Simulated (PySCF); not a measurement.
# Ways to converge the SCF of BiC

Do solver options change the result for BiC, or only the number of cycles?

Method: each script names its method and basis; program: PySCF 2.14.0.

2 further runs of the same task are left out: 2 that didn't finish.

### 1 The system as given

BiC: 2 atoms, charge 0, spin multiplicity 2.

Bond lengths: Bi1–C2 2.061 Å.

### 2 The base run

The input, input.py:

```python
from pyscf import gto, scf, mp

mol = gto.M(
    atom='Bi 0 0 0; C 0 0 2.061',
    basis='jorge-dzp',
    charge=0,
    spin=1,
    verbose=4,
)
mf = scf.UHF(mol)
mf.kernel()
mp.MP2(mf, frozen=35).kernel()
mf.dip_moment()
print('orbital energies (hartree):', [e[max(0, n-3):n+3].round(4) for e, n in zip(mf.mo_energy, mol.nelec)])
```

The run is started by

```console
$ OMP_NUM_THREADS=1 python input.py
```

The log of this run is left out.

Base result: E(SCF) = -20050.460336 Eh, E(MP2) − E(SCF) = -0.49398 Eh, ⟨S²⟩ = 0.783, μ = 1.49 D (of the SCF density).

No relativity is included for the heavy element. The bond length is a typed value, not an optimised one.

### 3 Smearing width 0.2 hartree

Variant 1 changes smearing width: none → 0.2 hartree; step after the SCF: mp2 → none.

input.py: that of step 2 with these lines changed.

```diff
@@ -1,2 +1,2 @@
-from pyscf import gto, scf, mp
+from pyscf import gto, scf
 
@@ -10,4 +10,4 @@
 mf = scf.UHF(mol)
+mf = scf.addons.smearing_(mf, sigma=0.2, method='fermi')
 mf.kernel()
-mp.MP2(mf, frozen=35).kernel()
 mf.dip_moment()
```

The run is started by

```console
$ OMP_NUM_THREADS=1 python input.py
```

Log:

```text
PySCF version 2.14.0

[INPUT] verbose = 4
[INPUT] num. atoms = 2
[INPUT] num. electrons = 89
[INPUT] charge = 0
[INPUT] spin (= nelec alpha-beta = 2S) = 1
[INPUT] symmetry False subgroup None
[INPUT] Mole.unit = angstrom
[INPUT] Symbol           X                Y                Z      unit          X                Y                Z       unit  Magmom
[INPUT]  1 Bi     0.000000000000   0.000000000000   0.000000000000 AA    0.000000000000   0.000000000000   0.000000000000 Bohr   0.0
[INPUT]  2 C      0.000000000000   0.000000000000   2.061000000000 AA    0.000000000000   0.000000000000   3.894725542729 Bohr   0.0

nuclear repulsion = 127.865235826376
number of shells = 28
number of NR pGTOs = 177
number of NR cGTOs = 78
basis = jorge-dzp
ecp = {}

******** <class 'pyscf.scf.smearing.SmearingUHF'> ********
method = SmearingUHF
initial guess = minao
damping factor = 0
level_shift factor = 0
DIIS = <class 'pyscf.scf.diis.CDIIS'>
diis_start_cycle = 1
diis_space = 8
diis_damp = 0
SCF conv_tol = 1e-09
SCF conv_tol_grad = None
SCF max_cycles = 50
direct_scf = True
direct_scf_tol = 1e-13
number electrons alpha = 45  beta = 44
Set gradient conv threshold to 3.16228e-05
init E= -19779.661672866
    sigma = 0.2  Optimized mu = -0.383387945286  entropy = 10.9812819021
    Total E(T) = -20049.2210210346  Free energy = -20051.4172774151  E0 = -20050.3191492249
cycle= 1 E= -20049.2210210346  delta_E= -270  |g|= 2.49  |ddm|= 27.6
    sigma = 0.2  Optimized mu = -0.216084651096  entropy = 11.5822375043
    Total E(T) = -20049.0758666497  Free energy = -20051.3923141506  E0 = -20050.2340904001
cycle= 2 E= -20049.0758666497  delta_E= 0.145  |g|= 1.16  |ddm|= 2.59
    sigma = 0.2  Optimized mu = -0.18334069255  entropy = 11.5399097262
    Total E(T) = -20049.1027192564  Free energy = -20051.4107012016  E0 = -20050.256710229
cycle= 3 E= -20049.1027192564  delta_E= -0.0269  |g|=  1.3  |ddm|=  1.6
    sigma = 0.2  Optimized mu = -0.230855375492  entropy = 11.5341298472
    Total E(T) = -20049.2950096646  Free energy = -20051.601835634  E0 = -20050.4484226493
cycle= 4 E= -20049.2950096646  delta_E= -0.192  |g|= 0.173  |ddm|= 0.96
    sigma = 0.2  Optimized mu = -0.221549236837  entropy = 11.5489350063
    Total E(T) = -20049.2966600533  Free energy = -20051.6064470546  E0 = -20050.451553554
cycle= 5 E= -20049.2966600533  delta_E= -0.00165  |g|= 0.0316  |ddm|= 0.0969
    sigma = 0.2  Optimized mu = -0.220933377485  entropy = 11.5378192475
    Total E(T) = -20049.2990484882  Free energy = -20051.6066123377  E0 = -20050.452830413
cycle= 6 E= -20049.2990484882  delta_E= -0.00239  |g|= 0.00973  |ddm|= 0.0253
    sigma = 0.2  Optimized mu = -0.221341645766  entropy = 11.5346240962
    Total E(T) = -20049.2997076907  Free energy = -20051.60663251  E0 = -20050.4531701003
cycle= 7 E= -20049.2997076907  delta_E= -0.000659  |g|= 0.0018  |ddm|= 0.00775
    sigma = 0.2  Optimized mu = -0.221361590864  entropy = 11.5331927294
    Total E(T) = -20049.2999959822  Free energy = -20051.6066345281  E0 = -20050.4533152551
cycle= 8 E= -20049.2999959822  delta_E= -0.000288  |g|= 0.000315  |ddm|= 0.0028
    sigma = 0.2  Optimized mu = -0.221392235797  entropy = 11.5329107119
    Total E(T) = -20049.3000525284  Free energy = -20051.6066346708  E0 = -20050.4533435996
cycle= 9 E= -20049.3000525284  delta_E= -5.65e-05  |g|= 8e-05  |ddm|= 0.000672
    sigma = 0.2  Optimized mu = -0.221380812085  entropy = 11.5329261614
    Total E(T) = -20049.3000494412  Free energy = -20051.6066346735  E0 = -20050.4533420573
cycle= 10 E= -20049.3000494412  delta_E= 3.09e-06  |g|= 3.29e-05  |ddm|= 0.000102
    sigma = 0.2  Optimized mu = -0.221380606553  entropy = 11.5329171661
    Total E(T) = -20049.3000512405  Free energy = -20051.6066346737  E0 = -20050.4533429571
cycle= 11 E= -20049.3000512405  delta_E= -1.8e-06  |g|= 4e-06  |ddm|= 2.62e-05
    sigma = 0.2  Optimized mu = -0.221380477353  entropy = 11.5329159712
    Total E(T) = -20049.3000514794  Free energy = -20051.6066346737  E0 = -20050.4533430766
cycle= 12 E= -20049.3000514794  delta_E= -2.39e-07  |g|= 1.67e-07  |ddm|= 3.5e-06
    sigma = 0.2  Optimized mu = -0.221380484761  entropy = 11.5329158029
    Total E(T) = -20049.3000515131  Free energy = -20051.6066346737  E0 = -20050.4533430934
cycle= 13 E= -20049.3000515131  delta_E= -3.36e-08  |g|= 6.78e-08  |ddm|= 4.74e-07
    sigma = 0.2  Optimized mu = -0.221380486269  entropy = 11.5329157825
    Total E(T) = -20049.3000515172  Free energy = -20051.6066346737  E0 = -20050.4533430954
cycle= 14 E= -20049.3000515172  delta_E= -4.08e-09  |g|= 3.99e-08  |ddm|= 4.84e-08
    sigma = 0.2  Optimized mu = -0.22138048605  entropy = 11.5329157725
    Total E(T) = -20049.3000515192  Free energy = -20051.6066346737  E0 = -20050.4533430964
cycle= 15 E= -20049.3000515192  delta_E= -2.01e-09  |g|= 1.29e-08  |ddm|= 2.73e-08
    sigma = 0.2  Optimized mu = -0.221380486108  entropy = 11.5329157724
    Total E(T) = -20049.3000515192  Free energy = -20051.6066346737  E0 = -20050.4533430964
cycle= 16 E= -20049.3000515192  delta_E= -1.82e-11  |g|= 1.09e-08  |ddm|= 6.52e-09
    sigma = 0.2  Optimized mu = -0.221380487773  entropy = 11.5329157652
    Total E(T) = -20049.3000515207  Free energy = -20051.6066346737  E0 = -20050.4533430972
Extra cycle  E= -20049.3000515207  delta_E= -1.46e-09  |g|= 8.62e-09  |ddm|= 1.93e-08
converged SCF energy = -20049.3000515207  <S^2> = 1.4210855e-14  2S+1 = 1
Dipole moment(X, Y, Z, Debye):  0.00000, -0.00000, -1.91249
orbital energies (hartree): [array([-0.2712, -0.2574, -0.2574, -0.0776, -0.0776,  0.0653]), array([-0.4651, -0.2712, -0.2574, -0.2574, -0.0776, -0.0776])]
```

Wall time 4.2 s (1 thread of Arm Neoverse N1, shared host).

The smearing width (0.2 hartree) was meant as a poor choice, so the numbers below may not describe BiC as the base run means it. This run: E(SCF) = -20049.300052 Eh, ⟨S²⟩ = 0.000, μ = 1.91 D.

Smearing with one chemical potential does not keep the typed spin. The energy is that at the smeared occupations, without the entropy term. Smearing with one chemical potential need not keep the typed spin, and ⟨S²⟩ has no meaning at fractional occupations. Both spins end with the same levels: the smearing has lost the typed open shell.

### 4 Initial guess huckel

Variant 2 changes initial guess: minao → huckel.

input.py: that of step 2 with these lines changed.

```diff
@@ -10,2 +10,3 @@
 mf = scf.UHF(mol)
+mf.init_guess = 'huckel'
 mf.kernel()
```

The run is started by

```console
$ OMP_NUM_THREADS=1 python input.py
```

Log:

```text
PySCF version 2.14.0

[INPUT] verbose = 4
[INPUT] num. atoms = 2
[INPUT] num. electrons = 89
[INPUT] charge = 0
[INPUT] spin (= nelec alpha-beta = 2S) = 1
[INPUT] symmetry False subgroup None
[INPUT] Mole.unit = angstrom
[INPUT] Symbol           X                Y                Z      unit          X                Y                Z       unit  Magmom
[INPUT]  1 Bi     0.000000000000   0.000000000000   0.000000000000 AA    0.000000000000   0.000000000000   0.000000000000 Bohr   0.0
[INPUT]  2 C      0.000000000000   0.000000000000   2.061000000000 AA    0.000000000000   0.000000000000   3.894725542729 Bohr   0.0

nuclear repulsion = 127.865235826376
number of shells = 28
number of NR pGTOs = 177
number of NR cGTOs = 78
basis = jorge-dzp
ecp = {}

******** <class 'pyscf.scf.uhf.UHF'> ********
method = UHF
initial guess = huckel
damping factor = 0
level_shift factor = 0
DIIS = <class 'pyscf.scf.diis.CDIIS'>
diis_start_cycle = 1
diis_space = 8
diis_damp = 0
SCF conv_tol = 1e-09
SCF conv_tol_grad = None
SCF max_cycles = 50
direct_scf = True
direct_scf_tol = 1e-13
number electrons alpha = 45  beta = 44
Set gradient conv threshold to 3.16228e-05
Initial guess from on-the-fly Huckel, doi:10.1021/acs.jctc.8b01089.
Spherically averaged atomic HF for {'Bi', 'C'}

******** <class 'pyscf.scf.atom_hf.AtomSphAverageRHF'> ********
method = AtomSphAverageRHF
initial guess = minao
damping factor = 0
level_shift factor = 0
DIIS = <class 'pyscf.scf.diis.CDIIS'>
diis_start_cycle = 1
diis_space = 8
diis_damp = 0
SCF conv_tol = 1e-09
SCF conv_tol_grad = None
SCF max_cycles = 50
direct_scf = True
direct_scf_tol = 1e-13
atom = Bi
Set gradient conv threshold to 3.16228e-05
Initial guess from minao.
init E= -19741.8426653342
cycle= 1 E= -20012.3810679153  delta_E= -271  |g|=    0  |ddm|=   39
cycle= 2 E= -20012.5103909777  delta_E= -0.129  |g|=    0  |ddm|= 3.46
cycle= 3 E= -20012.5256007669  delta_E= -0.0152  |g|=    0  |ddm|= 0.445
cycle= 4 E= -20012.5260538118  delta_E= -0.000453  |g|=    0  |ddm|= 0.167
cycle= 5 E= -20012.5260607209  delta_E= -6.91e-06  |g|=    0  |ddm|= 0.0309
cycle= 6 E= -20012.5260608862  delta_E= -1.65e-07  |g|=    0  |ddm|= 0.00518
cycle= 7 E= -20012.5260608861  delta_E= 1.46e-10  |g|=    0  |ddm|= 7.66e-05
Extra cycle  E= -20012.5260608862  delta_E= -1.42e-10  |g|=    0  |ddm|= 1.96e-06
Atomic HF for atom  Bi  converged. SCF energy = -20012.5260608862

******** <class 'pyscf.scf.atom_hf.AtomSphAverageRHF'> ********
method = AtomSphAverageRHF
initial guess = minao
damping factor = 0
level_shift factor = 0
DIIS = <class 'pyscf.scf.diis.CDIIS'>
diis_start_cycle = 1
diis_space = 8
diis_damp = 0
SCF conv_tol = 1e-09
SCF conv_tol_grad = None
SCF max_cycles = 50
direct_scf = True
direct_scf_tol = 1e-13
atom = C
Set gradient conv threshold to 3.16228e-05
Initial guess from minao.
init E= -37.2825612443764
cycle= 1 E= -37.3275879987  delta_E= -0.045  |g|=    0  |ddm|= 0.483
cycle= 2 E= -37.3329721476555  delta_E= -0.00538  |g|=    0  |ddm|= 0.21
cycle= 3 E= -37.333750484551  delta_E= -0.000778  |g|=    0  |ddm|= 0.0496
cycle= 4 E= -37.3337585818069  delta_E= -8.1e-06  |g|=    0  |ddm|= 0.00938
cycle= 5 E= -37.3337585819413  delta_E= -1.34e-10  |g|=    0  |ddm|= 3.3e-05
Extra cycle  E= -37.3337585819752  delta_E= -3.4e-11  |g|=    0  |ddm|= 1.77e-05
Atomic HF for atom  C  converged. SCF energy = -37.3337585819752

[... the frontier-level lines of each cycle are left out ...]

init E= -20049.982274141
cycle= 1 E= -20049.5135419401  delta_E= 0.469  |g|= 1.29  |ddm|= 2.21
cycle= 2 E= -20048.7727124844  delta_E= 0.741  |g|= 1.51  |ddm|= 3.43
cycle= 3 E= -20050.439765503  delta_E= -1.67  |g|= 0.188  |ddm|=  2.8
cycle= 4 E= -20050.4753857843  delta_E= -0.0356  |g|= 0.0649  |ddm|= 0.444
cycle= 5 E= -20050.4868898961  delta_E= -0.0115  |g|= 0.0579  |ddm|= 0.205
[... 5 lines of further cycles left out ...]
cycle= 11 E= -20050.5390150806  delta_E= -0.00491  |g|= 0.0394  |ddm|= 0.156
cycle= 12 E= -20050.5392292174  delta_E= -0.000214  |g|= 0.0271  |ddm|= 0.389
cycle= 13 E= -20050.543259937  delta_E= -0.00403  |g|= 0.00736  |ddm|= 0.155
cycle= 14 E= -20050.5435297878  delta_E= -0.00027  |g|= 0.0011  |ddm|= 0.0528
cycle= 15 E= -20050.5435264292  delta_E= 3.36e-06  |g|= 0.00135  |ddm|= 0.0124
cycle= 16 E= -20050.5435318699  delta_E= -5.44e-06  |g|= 0.000617  |ddm|= 0.0107
cycle= 17 E= -20050.5435331395  delta_E= -1.27e-06  |g|= 7.52e-05  |ddm|= 0.00328
cycle= 18 E= -20050.5435331549  delta_E= -1.54e-08  |g|= 3.17e-05  |ddm|= 0.000572
cycle= 19 E= -20050.5435331575  delta_E= -2.56e-09  |g|= 1.17e-05  |ddm|= 0.000198
cycle= 20 E= -20050.5435331579  delta_E= -4.37e-10  |g|= 3.58e-06  |ddm|= 7.04e-05
Extra cycle  E= -20050.5435331579  delta_E=    0  |g|= 2.19e-06  |ddm|= 1.02e-05
converged SCF energy = -20050.5435331579  <S^2> = 2.3194272  2S+1 = 3.2058866

******** <class 'pyscf.mp.ump2.UMP2'> ********
nocc = (np.int64(10), np.int64(9)), nmo = (43, 43)
frozen orbitals 35
E(UMP2) = -20050.9187782413  E_corr = -0.375245083428873
E(SCS-UMP2) = -20050.870853894  E_corr = -0.32732073610265
E_corr(same-spin) = -0.141892343090767
E_corr(oppo-spin) = -0.233352740338106
Dipole moment(X, Y, Z, Debye):  0.00000, -0.00000, -0.60051
orbital energies (hartree): [array([-0.4357, -0.4357, -0.3734,  0.0219,  0.0219,  0.1416]), array([-0.4585, -0.3389, -0.3389,  0.0386,  0.1396,  0.1396])]
```

It took 6.5 s on 1 thread of Arm Neoverse N1, shared host.

Outcome: E(SCF) = -20050.543533 Eh (-2.2639 eV from the base), 20 cycles, E(MP2) − E(SCF) = -0.37525 Eh, ⟨S²⟩ = 2.319, μ = 0.60 D (of the SCF density).

⟨S²⟩ = 2.32 against 0.75 for a pure state: the determinant is spin-contaminated.

### 5 Damping 0.2

Variant 3 changes damping: none → 0.2.

input.py: that of step 2 with these lines changed.

```diff
@@ -10,2 +10,4 @@
 mf = scf.UHF(mol)
+mf.damp = 0.2
+mf.diis_start_cycle = 8
 mf.kernel()
```

The run is started by

```console
$ OMP_NUM_THREADS=1 python input.py
```

Log:

```text
PySCF version 2.14.0

[INPUT] verbose = 4
[INPUT] num. atoms = 2
[INPUT] num. electrons = 89
[INPUT] charge = 0
[INPUT] spin (= nelec alpha-beta = 2S) = 1
[INPUT] symmetry False subgroup None
[INPUT] Mole.unit = angstrom
[INPUT] Symbol           X                Y                Z      unit          X                Y                Z       unit  Magmom
[INPUT]  1 Bi     0.000000000000   0.000000000000   0.000000000000 AA    0.000000000000   0.000000000000   0.000000000000 Bohr   0.0
[INPUT]  2 C      0.000000000000   0.000000000000   2.061000000000 AA    0.000000000000   0.000000000000   3.894725542729 Bohr   0.0

nuclear repulsion = 127.865235826376
number of shells = 28
number of NR pGTOs = 177
number of NR cGTOs = 78
basis = jorge-dzp
ecp = {}

******** <class 'pyscf.scf.uhf.UHF'> ********
method = UHF
initial guess = minao
damping factor = 0.2
level_shift factor = 0
DIIS = <class 'pyscf.scf.diis.CDIIS'>
diis_start_cycle = 8
diis_space = 8
diis_damp = 0
SCF conv_tol = 1e-09
SCF conv_tol_grad = None
SCF max_cycles = 50
direct_scf = True
direct_scf_tol = 1e-13
number electrons alpha = 45  beta = 44
Set gradient conv threshold to 3.16228e-05
init E= -19779.661672866
[... the frontier-level lines of each cycle are left out ...]

cycle= 1 E= -20049.9902019986  delta_E= -270  |g|= 1.54  |ddm|= 27.6
cycle= 2 E= -20049.6976083023  delta_E= 0.293  |g|= 1.13  |ddm|= 2.98
cycle= 3 E= -20049.6663445671  delta_E= 0.0313  |g|= 1.04  |ddm|= 2.41
cycle= 4 E= -20049.0593842393  delta_E= 0.607  |g|= 1.51  |ddm|= 2.84
cycle= 5 E= -20049.0823605468  delta_E= -0.023  |g|= 1.33  |ddm|=  3.3
cycle= 6 E= -20048.0661023705  delta_E= 1.02  |g|= 1.88  |ddm|= 3.66
cycle= 7 E= -20048.0602663267  delta_E= 0.00584  |g|= 1.68  |ddm|=  5.3
cycle= 8 E= -20045.0377799575  delta_E= 3.02  |g|= 2.64  |ddm|= 5.94
cycle= 9 E= -20043.9932030523  delta_E= 1.04  |g|= 2.67  |ddm|= 12.1
cycle= 10 E= -20050.3493827328  delta_E= -6.36  |g|= 0.454  |ddm|= 11.3
[... 5 lines of further cycles left out ...]
cycle= 16 E= -20050.4697303043  delta_E= -0.00159  |g|= 0.0357  |ddm|= 0.0345
cycle= 17 E= -20050.4587428025  delta_E= 0.011  |g|= 0.0329  |ddm|= 0.319
cycle= 18 E= -20050.4595657618  delta_E= -0.000823  |g|= 0.0134  |ddm|= 0.104
cycle= 19 E= -20050.4602882208  delta_E= -0.000722  |g|= 0.00597  |ddm|= 0.136
cycle= 20 E= -20050.4604013123  delta_E= -0.000113  |g|= 0.00471  |ddm|= 0.0831
cycle= 21 E= -20050.4603343419  delta_E= 6.7e-05  |g|= 0.00112  |ddm|= 0.0403
cycle= 22 E= -20050.4603362649  delta_E= -1.92e-06  |g|= 0.00058  |ddm|= 0.00558
cycle= 23 E= -20050.4603359537  delta_E= 3.11e-07  |g|= 0.000404  |ddm|= 0.00681
cycle= 24 E= -20050.4603358283  delta_E= 1.25e-07  |g|= 6.02e-05  |ddm|= 0.002
cycle= 25 E= -20050.4603358288  delta_E= -5.02e-10  |g|= 1.86e-05  |ddm|= 0.000323
Extra cycle  E= -20050.460335829  delta_E= -1.64e-10  |g|= 1.97e-05  |ddm|= 5.02e-05
converged SCF energy = -20050.460335829  <S^2> = 0.78280546  2S+1 = 2.0325407

******** <class 'pyscf.mp.ump2.UMP2'> ********
nocc = (np.int64(10), np.int64(9)), nmo = (43, 43)
frozen orbitals 35
E(UMP2) = -20050.9543178971  E_corr = -0.493982068102164
E(SCS-UMP2) = -20050.9062603074  E_corr = -0.445924478371638
E_corr(same-spin) = -0.169446926943414
E_corr(oppo-spin) = -0.32453514115875
Dipole moment(X, Y, Z, Debye): -0.00000, -0.00000, -1.49403
orbital energies (hartree): [array([-0.423 , -0.3263, -0.3263,  0.0079,  0.0079,  0.1203]), array([-0.4425, -0.3238, -0.3238, -0.0119,  0.0131,  0.0131])]
```

Wall time 5.6 s (1 thread of Arm Neoverse N1, shared host).

This run: E(SCF) = -20050.460336 Eh (no change), 25 cycles, E(MP2) − E(SCF) = -0.49398 Eh, ⟨S²⟩ = 0.783, μ = 1.49 D (of the SCF density).

The script also starts DIIS later, which adds to the count of cycles.

### 6 Side by side

| run | E(SCF) (hartree) | from base (eV) | cycles | gap, α spin (eV) | SCF dipole (D) | after the SCF |
| --- | --- | --- | --- | --- | --- | --- |
| base | -20050.460336 | 0 | 17 | 9.09 | 1.49 | MP2 correlation -13.442 eV, core frozen |
| smearing width 0.2 hartree (poor choice) | -20049.300052 | not comparable | 16 | n/a | 1.91 | n/a |
| initial guess huckel | -20050.543533 | -2.2639 | 20 | 10.76 | 0.60 | MP2 correlation -10.211 eV, core frozen |
| damping 0.2 | -20050.460336 | 0.0000 | 25 | 9.09 | 1.49 | MP2 correlation -13.442 eV, core frozen |

Wall time on 1 thread of Arm Neoverse N1, shared host, start-up included: base 5.1 s; smearing width 0.2 hartree (poor choice) 4.2 s; initial guess huckel 6.5 s; damping 0.2 5.6 s.

Distance from each run's final energy (log10 hartree) by cycle:

| run | cycle 1 | cycle 2 | cycle 3 | cycle 5 | cycle 8 | cycle 12 |
| --- | --- | --- | --- | --- | --- | --- |
| base | -0.3 | 0.1 | -0.5 | -2.5 | -2.6 | -5.5 |
| smearing width 0.2 hartree (poor choice) | -1.1 | -0.6 | -0.7 | -2.5 | -4.3 | -7.4 |
| initial guess huckel | 0.0 | 0.2 | -1.0 | -1.2 | -1.6 | -2.4 |
| damping 0.2 | -0.3 | -0.1 | -0.1 | 0.1 | 0.7 | -1.3 |

In words: With damping 0.2 the SCF ends at the base energy. With initial guess huckel the SCF ends in another solution, 2.26 eV lower: the path to self-consistency decides the state here. The base needs 17 cycles and the run with damping 0.2 needs 25. Rows marked «poor choice» come from settings spoiled on purpose.
